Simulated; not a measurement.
**ClHO₂SW: single points with varied inputs**

Aim: run ClHO₂SW under a spread of inputs, and see what each costs and gives.

The runs use an electronic-structure code, Gaussian basis; the settings change from run to run.

### 1 The molecule

The geometry comes from an earlier relaxation with PBE0-D4 in a triple-zeta def2 set; it is a stationary point. W takes a core potential in def2 sets; no spin-orbit term is included.

SMILES `[O]=[W]([OH])(=[S])[Cl]`, 6 atoms, charge 0, spin multiplicity 1.

Atoms are counted from 1 here; the program's logs count them from 0.

Bond lengths: O1–W2 1.692 Å, W2–O3 1.866 Å, W2–S4 2.126 Å, W2–Cl5 2.258 Å, O3–H6 0.961 Å. Angles: O1–W2–O3 108.0°, O1–W2–S4 108.8°, O1–W2–Cl5 109.0°, O3–W2–S4 110.0°, O3–W2–Cl5 111.6°, S4–W2–Cl5 109.4°, W2–O3–H6 125.0°.

### 2 B2GP-PLYP/def2-mTZVPP

This run has multiplicity 3, atoms shaken by 0.08 Å.

Contents of in.yaml:

```yaml
crystal:
  periodic: [false, false, false]
  atoms:
    - {symbol: O, position_ang: [-0.827036, -1.629108, -0.243124]}
    - {symbol: W, position_ang: [0.043460, -0.253082, -0.287389]}
    - {symbol: O, position_ang: [-0.456775, 0.932031, 1.182842]}
    - {symbol: S, position_ang: [2.034599, -0.950303, -0.144030]}
    - {symbol: Cl, position_ang: [-0.404765, 0.554468, -2.335527]}
    - {symbol: H, position_ang: [0.048036, 1.409898, 1.690610]}
basis:
  gaussian: {orbitals: def2-mTZVPP}
magnetization: {spin_polarized: true, initial_magnetization: 2}
hamiltonian: {xc: {name: B2GP-PLYP}}
```

Run with:

```
$ dft run in.yaml --threads 4 --pin off --events-out ev --progress --plain --max-ram 10444MiB
```

The log of the run:

```text
Functional definition: B2GP-PLYP
  name "B2GP-PLYP"
  cite "Karton, Tarnopolsky, Lamère, Schatz & Martin, J. Phys. Chem. A 112, 12868 (2008) doi:10.1021/jp801805p"
  cite "Becke, Phys. Rev. A 38, 3098 (1988) doi:10.1103/PhysRevA.38.3098"
  cite "Lee, Yang & Parr, Phys. Rev. B 37, 785 (1988) doi:10.1103/PhysRevB.37.785"
  parameter a = 0.65
  parameter c = 0.36
  exchange = (1 - a)*b88_x + a*exact_x
  correlation = (1 - c)*lyp_c + c*(mp2_os + mp2_ss)
1371 factors; integrals over basis functions are off by at most 6.7e-4 eV
mean field evaluation 1: about -29257.7846 eV, gradient 4.9e1 eV
mean field evaluation 2: about -29257.8102 eV, gradient 4.9e1 eV
mean field evaluation 4: about -29265.4641 eV, gradient 1.3e1 eV
mean field evaluation 8: about -29266.0756 eV, gradient 4.3e-1 eV
mean field evaluation 16: about -29266.1005 eV, gradient 9.6e-2 eV
mean field evaluation 32: about -29266.1051 eV, gradient 1.8e-3 eV
mean field evaluation 64: about -29266.1051 eV, gradient 7.5e-6 eV
mean field -29266.10508719 eV, -1075.5095246758 hartree, gradient 7.5e-6 eV, S^2 2.020188; 5 other end points of the search recorded, 0 dependent functions left out
12 core orbitals not correlated: weight in the atoms' cores, before any rotation towards them, 1.000 or more for the frozen orbitals, at most 0.000 for the correlated occupied ones
reference -29266.10520436 eV, -1075.5095289815 hartree; 21, 19 occupied and 110, 112 virtual orbitals, 1371 factors
second order -32.96988000 eV of doubles, -0.00000000 eV of singles
Total energy: -29277.97436116 eV, -1075.9457124487 hartree
```

Wall time 10 s (4 threads of Intel Xeon Platinum 8488C, shared host); peak memory 0.57 GiB.

⟨S²⟩ 2.020.

### 3 wB97/def2-SVP

Options: atoms shaken by 0.08 Å.

Contents of in.yaml:

```yaml
crystal:
  periodic: [false, false, false]
  atoms:
    - {symbol: O, position_ang: [-1.137154, -1.748080, -0.111127]}
    - {symbol: W, position_ang: [-0.078580, -0.266036, -0.401925]}
    - {symbol: O, position_ang: [-0.579189, 0.956259, 1.167200]}
    - {symbol: S, position_ang: [1.857060, -0.918579, -0.118537]}
    - {symbol: Cl, position_ang: [-0.453329, 0.842226, -2.296619]}
    - {symbol: H, position_ang: [0.076542, 1.290668, 1.727551]}
basis:
  gaussian: {orbitals: def2-SVP}
hamiltonian: {xc: {name: wB97}}
output: {forces: true}
```

Same command.

The log of the run:

```text
Functional definition: wB97
  name "wB97"
  cite "Chai & Head-Gordon, J. Chem. Phys. 128, 084106 (2008) doi:10.1063/1.2834918"
  cite "Becke, J. Chem. Phys. 107, 8554 (1997) doi:10.1063/1.475007"
  parameter omega = 0.4/bohr
  parameter cx1 = 1.13116
  parameter cx2 = -2.74915
  parameter cx3 = 12.0900
  parameter cx4 = -5.71642
  parameter css1 = -2.55352
  parameter css2 = 11.8926
  parameter css3 = -26.9452
  parameter css4 = 17.0927
  parameter cos1 = 3.99051
  parameter cos2 = -17.0066
  parameter cos3 = 1.07292
  parameter cos4 = 8.88211
  # The coefficients of nought are those of the uniform gas.
  exchange = spin_sum(e_x_unif_sr(omega)*poly(b97_u_x, 1, cx1, cx2, cx3, cx4)) + exact_x_lr(omega)
  correlation = spin_sum(e_c_pw_same_spin*poly(b97_u_same, 1, css1, css2, css3, css4))
      + integral(e_c_pw_opposite_spin*poly(b97_u_opposite, 1, cos1, cos2, cos3, cos4))
1051 factors; their error is unknown
310 factors; integrals over basis functions are off by at most 1.6e-5 eV
mean field evaluation 1: about -29270.9988 eV, gradient 8.5e1 eV
mean field evaluation 2: about -29150.2489 eV, gradient 2.5e2 eV
mean field evaluation 4: about -29285.5461 eV, gradient 2.1e1 eV
mean field evaluation 8: about -29286.3162 eV, gradient 1.2e-1 eV
mean field evaluation 16: about -29286.2673 eV, gradient 1.4e-3 eV
mean field -29286.26725878 eV, -1076.2504708151 hartree, gradient 8.8e-5 eV, S^2 0.000000; 0 other end points of the search recorded, 0 dependent functions left out
the calculation of the forces begins
reference -29286.26724180 eV, -1076.2504701913 hartree; 32, 32 occupied and 69, 69 virtual orbitals, 1051 factors
Total energy: -29286.26724180 eV, -1076.2504701913 hartree
Atom 0 at    -1.137154    -1.748080    -0.111127 Å, force     3.736149     5.444133    -1.600166 eV/Å
Atom 1 at    -0.078580    -0.266036    -0.401925 Å, force    -6.171100    -3.358786     5.550956 eV/Å
Atom 2 at    -0.579189     0.956259     1.167200 Å, force    -0.721603    -3.007944    -4.486479 eV/Å
Atom 3 at     1.857060    -0.918579    -0.118537 Å, force     1.316374    -0.130465    -0.174584 eV/Å
Atom 4 at    -0.453329     0.842226    -2.296619 Å, force     0.027610     0.150042    -0.797599 eV/Å
Atom 5 at     0.076542     1.290668     1.727551 Å, force     1.812570     0.903019     1.507872 eV/Å
Dipole moment:     0.396943     0.481671     0.004244 e Å
```

It took 2.2 s on 4 threads of Intel Xeon Platinum 8488C, shared host.

Largest force 8.954 eV/Å, dipole 3.00 D.

### 4 r2SCANh/def2-TZVPP

This run has atoms shaken by 0.03 Å, relativity set to scalar.

Contents of in.yaml:

```yaml
crystal:
  periodic: [false, false, false]
  atoms:
    - {symbol: O, position_ang: [-1.013662, -1.682426, -0.107888]}
    - {symbol: W, position_ang: [-0.018757, -0.341210, -0.263409]}
    - {symbol: O, position_ang: [-0.546009, 0.880489, 1.111181]}
    - {symbol: S, position_ang: [1.981332, -0.875709, -0.078276]}
    - {symbol: Cl, position_ang: [-0.394753, 0.660363, -2.292750]}
    - {symbol: H, position_ang: [0.116333, 1.325508, 1.652999]}
basis:
  gaussian: {orbitals: def2-TZVPP}
hamiltonian: {xc: {name: r2SCANh}, pseudopotentials: {relativity: scalar}}
```

Same command.

The log of the run:

```text
Functional definition: r2SCANh
  name "r2SCANh"
  cite "Bursch, Neugebauer, Ehlert & Grimme, J. Chem. Phys. 156, 134105 (2022) doi:10.1063/5.0086040"
  cite "Furness, Kaplan, Ning, Perdew & Sun, J. Phys. Chem. Lett. 11, 8208 (2020) doi:10.1021/acs.jpclett.0c02405"
  cite "Furness, Kaplan, Ning, Perdew & Sun, J. Phys. Chem. Lett. 11, 9248 (2020) doi:10.1021/acs.jpclett.0c03077"
  parent r2scan
  parameter a = 0.1
  parameter k0 = 0.174
  parameter k1 = 0.065
  parameter a1 = 4.9479
  exchange = (1 - a)*r2scan_x(k0 = k0, k1 = k1, a1 = a1) + a*exact_x
  correlation = r2scan_c
1274 factors; their error is unknown
mean field evaluation 1: about -29350.0832 eV, gradient 8.6e1 eV
mean field evaluation 2: about -29138.6009 eV, gradient 3.1e2 eV
mean field evaluation 4: about -29360.9762 eV, gradient 2.5e1 eV
mean field evaluation 8: about -29362.3811 eV, gradient 8.8e-1 eV
mean field evaluation 16: about -29362.3961 eV, gradient 7.4e-4 eV
mean field -29362.39606505 eV, -1079.0481528438 hartree, gradient 1.1e-5 eV, S^2 0.000000; 0 other end points of the search recorded, 0 dependent functions left out
reference -29362.39607479 eV, -1079.0481532015 hartree; 32, 32 occupied and 184, 184 virtual orbitals, 1274 factors
Total energy: -29362.39607479 eV, -1079.0481532015 hartree
Relativity: scalar
```

It took 3.1 s on 4 threads of Intel Xeon Platinum 8488C, shared host; peak memory 0.48 GiB.

### 5 LC-wPBE/def2-TZVPD

Set apart from the defaults: atoms shaken by 0.03 Å.

Contents of in.yaml:

```yaml
crystal:
  periodic: [false, false, false]
  atoms:
    - {symbol: O, position_ang: [-1.045917, -1.659569, -0.140686]}
    - {symbol: W, position_ang: [-0.070164, -0.292207, -0.216107]}
    - {symbol: O, position_ang: [-0.510085, 0.897961, 1.142830]}
    - {symbol: S, position_ang: [2.019129, -0.881367, -0.063983]}
    - {symbol: Cl, position_ang: [-0.406218, 0.616131, -2.275972]}
    - {symbol: H, position_ang: [0.126660, 1.348330, 1.683649]}
basis:
  gaussian: {orbitals: def2-TZVPD}
hamiltonian: {xc: {name: LC-wPBE}}
```

Same command.

The log of the run:

```text
Functional definition: LC-wPBE
  name "LC-wPBE"
  cite "Vydrov & Scuseria, J. Chem. Phys. 125, 234109 (2006) doi:10.1063/1.2409292"
  cite "Heyd & Scuseria, J. Chem. Phys. 120, 7274 (2004) doi:10.1063/1.1668634"
  cite "Ernzerhof & Perdew, J. Chem. Phys. 109, 3313 (1998) doi:10.1063/1.476928"
  cite "Perdew, Burke & Ernzerhof, Phys. Rev. Lett. 77, 3865 (1996) doi:10.1103/PhysRevLett.77.3865"
  parent pbe
  parameter omega = 0.4/bohr
  exchange = pbe_x_sr(omega) + exact_x_lr(omega)
  correlation = pbe_c
1338 factors; their error is unknown
449 factors; integrals over basis functions are off by at most 4.1e-5 eV
mean field evaluation 1: about -29279.9242 eV, gradient 8.7e1 eV
mean field evaluation 2: about -29218.2410 eV, gradient 2.1e2 eV
mean field evaluation 4: about -29293.0523 eV, gradient 1.4e1 eV
mean field evaluation 8: about -29293.3666 eV, gradient 4.4e-1 eV
mean field evaluation 16: about -29293.3528 eV, gradient 2.3e-3 eV
mean field -29293.35278780 eV, -1076.5108592039 hartree, gradient 6.5e-5 eV, S^2 0.000000; 0 other end points of the search recorded, 0 dependent functions left out
reference -29293.35278781 eV, -1076.5108592043 hartree; 32, 32 occupied and 192, 192 virtual orbitals, 1338 factors
Total energy: -29293.35278781 eV, -1076.5108592043 hartree
```

Run time: 2.3 s. Hardware: 4 threads of Intel Xeon Platinum 8488C, shared host; peak memory 0.48 GiB.

### 6 B97/def2-SVPD

Options: charge -1, multiplicity 2, high accuracy.

Contents of in.yaml:

```yaml
crystal:
  periodic: [false, false, false]
  atoms:
    - {symbol: O, position_ang: [-1.042897, -1.687038, -0.138138]}
    - {symbol: W, position_ang: [-0.069710, -0.309287, -0.274955]}
    - {symbol: O, position_ang: [-0.513535, 0.850387, 1.117513]}
    - {symbol: S, position_ang: [1.968443, -0.893127, -0.113147]}
    - {symbol: Cl, position_ang: [-0.420347, 0.642008, -2.293026]}
    - {symbol: H, position_ang: [0.120045, 1.332956, 1.655653]}
basis:
  gaussian: {orbitals: def2-SVPD}
total_charge: -1
magnetization: {spin_polarized: true, initial_magnetization: 1}
hamiltonian: {xc: {name: B97}}
accuracy: high
output: {forces: true}
```

Launched as before.

The log of the run:

```text
Functional definition: B97
  name "B97"
  cite "Becke, J. Chem. Phys. 107, 8554 (1997) doi:10.1063/1.475007"
  parameter cx = 0.1943
  parameter cx0 = 0.8094
  parameter cx1 = 0.5073
  parameter cx2 = 0.7481
  parameter css0 = 0.1737
  parameter css1 = 2.3487
  parameter css2 = -2.4868
  parameter cos0 = 0.9454
  parameter cos1 = 0.7471
  parameter cos2 = -4.5961
  exchange = spin_sum(e_x_unif_s*poly(b97_u_x, cx0, cx1, cx2)) + cx*exact_x
  correlation = spin_sum(e_c_pw_same_spin*poly(b97_u_same, css0, css1, css2))
      + integral(e_c_pw_opposite_spin*poly(b97_u_opposite, cos0, cos1, cos2))
2770 factors; integrals over basis functions are off by at most 3.6e-9 eV
mean field evaluation 1: about -29277.4650 eV, gradient 4.6e1 eV
mean field evaluation 2: about -29163.0705 eV, gradient 1.7e2 eV
mean field evaluation 4: about -29285.0873 eV, gradient 1.7e1 eV
mean field evaluation 8: about -29286.1354 eV, gradient 6.5e-1 eV
mean field evaluation 16: about -29286.2942 eV, gradient 8.9e-3 eV
mean field evaluation 32: about -29286.3004 eV, gradient 2.7e-1 eV
mean field evaluation 64: about -29286.3027 eV, gradient 1.4e-8 eV
mean field -29286.30272743 eV, -1076.2517742641 hartree, gradient 5.9e-8 eV, S^2 0.753392; 10 other end points of the search recorded, 0 dependent functions left out
the calculation of the forces begins
reference -29286.30272980 eV, -1076.2517743512 hartree; 33, 32 occupied and 110, 111 virtual orbitals, 2770 factors
Total energy: -29286.30272980 eV, -1076.2517743512 hartree
Atom 0 at    -1.042897    -1.687038    -0.138138 Å, force    -1.727111    -2.091448    -0.276149 eV/Å
Atom 1 at    -0.069710    -0.309287    -0.274955 Å, force    -0.454783    -0.573379    -0.171928 eV/Å
Atom 2 at    -0.513535     0.850387     1.117513 Å, force    -0.360417     2.072465     2.245437 eV/Å
Atom 3 at     1.968443    -0.893127    -0.113147 Å, force     2.998674    -0.522297     0.247672 eV/Å
Atom 4 at    -0.420347     0.642008    -2.293026 Å, force    -0.399855     0.971355    -1.954106 eV/Å
Atom 5 at     0.120045     1.332956     1.655653 Å, force    -0.056508     0.143304    -0.090926 eV/Å
Dipole moment:    -0.278545     0.555334     0.292447 e Å
```

Wall time 3.5 min (4 threads of Intel Xeon Platinum 8488C, shared host); peak memory 1.7 GiB.

Largest force 3.077 eV/Å, ⟨S²⟩ 0.753.

(Part 1 of 2 ends here.)
